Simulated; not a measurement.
# Molecular dynamics of FeClO

Input:

```yaml
accuracy: low
crystal:
  lattice:
    - [6.6, 0.0, 0.0]
    - [0.0, 7.5, 0.0]
    - [0.0, 0.0, 7.65]
  atoms:
    - { symbol: Fe, position: [0.29967716, -0.02335624, 0.07939506] }
    - { symbol: Fe, position: [0.00569173, 0.26059389, 0.9281199] }
    - { symbol: Cl, position: [0.06462435, 0.03297191, 0.27216083] }
    - { symbol: Cl, position: [0.18532873, 0.32351299, 0.72792046] }
    - { symbol: O, position: [0.04317273, -0.04304919, 0.90658082] }
    - { symbol: O, position: [0.25410193, 0.22486298, 0.04528027] }
    - { symbol: Fe, position: [0.15587884, 0.43552082, 0.11567728] }
    - { symbol: Fe, position: [0.07440255, 0.74158561, 0.85631096] }
    - { symbol: Cl, position: [-0.05815527, 0.51160977, 0.31135541] }
    - { symbol: Cl, position: [0.27919419, 0.75853258, 0.6348962] }
    - { symbol: O, position: [-0.06208539, 0.48644848, 0.97777109] }
    - { symbol: O, position: [0.23336032, 0.66594658, 0.03607041] }
    - { symbol: Fe, position: [0.79965103, -0.01305924, 0.08311058] }
    - { symbol: Fe, position: [0.4490461, 0.22467798, 0.85901188] }
    - { symbol: Cl, position: [0.5318983, 0.00222541, 0.26869982] }
    - { symbol: Cl, position: [0.75281626, 0.32634869, 0.65790575] }
    - { symbol: O, position: [0.53922601, -0.02333397, 0.92908347] }
    - { symbol: O, position: [0.77127018, 0.23519891, 0.03672343] }
    - { symbol: Fe, position: [0.69755279, 0.50951169, 0.12828949] }
    - { symbol: Fe, position: [0.55645418, 0.73420849, 0.92530669] }
    - { symbol: Cl, position: [0.4485929, 0.45641211, 0.30532368] }
    - { symbol: Cl, position: [0.70722724, 0.82245315, 0.68699243] }
    - { symbol: O, position: [0.44694854, 0.43104711, 0.9206911] }
    - { symbol: O, position: [0.78195119, 0.73969249, 0.07709625] }
basis:
  ecutwfc: 420.0
kpoints:
  mp_grid: { grid: [2, 2, 2] }
hamiltonian:
  xc: pbe
  dispersion: d3bj
scf:
  occupations: { method: fermi_dirac, width: 0.3 }
  lower_state_search: "off"
md:
  timestep: 1
  n_steps: 70
  ensemble: npt_langevin
  temperature: 2450.0
  initial_velocities: maxwell_boltzmann
  seed: 264772
  friction: 0.005
  pressure: 0.0
  fix_cell: [shape]
```

Command:

```bash
$ dft run input.yaml --threads 2 --pin off --max-ram 5120MiB --backend cpu --events-out ev --progress --plain --runs-dir out
```

It goes on from the last frame of an earlier run, with new velocities.

Output, in part (warnings, step lines):

```
WARN: dispersion: an atom stands within reach of a switch of its C6 between two reference coordination numbers of its element: through that C6 alone, e_disp changes by 0.025 eV or more while the distances to its neighbours run over a stretch of 0.05 Å that contains this geometry (sites counted from …
md step     0: t =     0.00 fs  T =  2347.9 K  F+E_penalty+E_count = -49017.61098399 eV  E_kin = 7.283801 eV  conserved = -49011.58056227 eV  P_inst = 5.7985 GPa  V = 378.6750 Å³  selection 1  (12 SCF iters)
[... lines left out ...]
```

The steps, from the saved trajectory:

```
time (fs)  T (K)  potential energy less start (eV)  conserved less start (meV/atom)  P (GPa)  volume (Å³)
      0.0   2348                             0.000                             0.00      5.8        378.7
      2.0   2278                             0.225                             0.02      6.4        378.8
      4.0   2324                             0.381                             0.01      6.9        379.2
      6.0   2270                             0.439                            -0.02      7.1        379.6
      8.0   2271                             0.403                            -0.03      7.0        380.2
     10.0   2267                             0.299                            -0.04      6.8        380.9
     12.0   2294                             0.221                            -0.05      6.6        381.6
     14.0   2355                             0.183                            -0.02      6.5        382.4
     16.0   2474                             0.103                            -0.01      6.4        383.3
     18.0   2464                            -0.032                             0.01      6.1        384.4
     20.0   2444                            -0.248                             0.02      5.7        385.5
     22.0   2585                            -0.589                             0.02      8.7        386.7
     24.0   2778                            -1.119                            -0.04      4.6        388.1
     26.0   2783                            -1.530                            -0.08      3.9        389.5
     28.0   2899                            -1.893                            -0.15      3.3        391.2
     30.0   2894                            -2.090                            -0.23      2.7        392.9
     32.0   2954                            -2.010                            -0.28      2.6        394.4
     34.0   2687                            -1.633                            -0.19      2.5        395.8
     36.0   2537                            -1.110                            -0.09      2.5        397.2
     38.0   2541                            -0.583                            -0.01      2.3        398.8
     40.0   2442                            -0.202                             0.07      2.2        400.6
     42.0   2431                            -0.250                             0.00      0.7        402.4
     44.0   2460                            -0.372                            -0.13     -0.5        404.4
     46.0   2464                            -0.512                            -0.22     -1.7        406.4
     48.0   2415                            -0.531                            -0.23     -2.7        408.4
     50.0   2359                            -0.366                            -0.19     -3.4        410.5
     52.0   2296                            -0.079                            -0.13     -4.0        412.5
     54.0   2202                             0.272                            -0.07     -4.4        414.5
     56.0   2113                             0.600                            -0.04     -4.8        416.3
     58.0   2206                             0.719                            -0.01     -5.1        418.2
     60.0   2097                             0.930                             0.00     -5.7        420.2
     62.0   2110                             0.946                            -0.06     -1.9        421.9
     64.0   1907                             0.985                            -0.01     -6.7        423.8
     66.0   1965                             1.017                            -0.03     -7.1        425.5
     68.0   2000                             1.039                            -0.06     -7.4        427.0
     70.0   2017                             1.069                            -0.07     -7.6        428.5
```

All steps were run. The conserved energy stayed within 0.28 meV per atom of its start (net change -0.072 meV per atom), so the integration is sound. A run of 0.07 ps of so small a system gives no equilibrium averages. No Hubbard correction was used and the magnetic state wasn't searched. Spin polarisation was left off. Limits of this set-up: coarse k mesh, magnetic elements without spin, low accuracy level. The cell's volume went from 379 to 428 Å³.

Mean squared displacements from the first frame to the last, about the centre of mass, the cell's change included: Fe 0.31 Å², Cl 0.48 Å², O 0.39 Å².

Last frame:

```xyz
24
Lattice="6.8775 0.0000 0.0000 0.0000 7.8153 0.0000 0.0000 0.0000 7.9716" Properties=species:S:1:pos:R:3
Fe 1.853 -0.132 0.774
Fe -0.113 1.821 7.321
Cl 0.223 -0.446 2.134
Cl 1.813 1.981 5.543
O -0.522 0.074 7.080
O 1.845 2.102 0.360
Fe 1.117 3.581 1.012
Fe 0.076 5.907 6.893
Cl -0.851 3.671 2.842
Cl 1.845 6.509 5.164
O 0.259 3.896 7.446
O 1.686 5.924 0.040
Fe 4.889 -0.010 0.849
Fe 4.063 2.122 7.088
Cl 4.018 0.315 2.750
Cl 5.126 2.642 5.447
O 3.804 0.145 7.137
O 5.172 1.939 0.591
Fe 5.007 3.770 0.997
Fe 3.519 5.984 6.841
Cl 2.722 3.476 2.407
Cl 5.321 5.787 5.044
O 3.562 4.052 7.137
O 5.104 6.172 0.711
```

Time of the run: 14 min on 2 threads of Intel(R) Xeon(R) Platinum 8375C CPU @ 2.90GHz (Ice Lake), with other jobs on the host, peak memory 1.6 GiB.
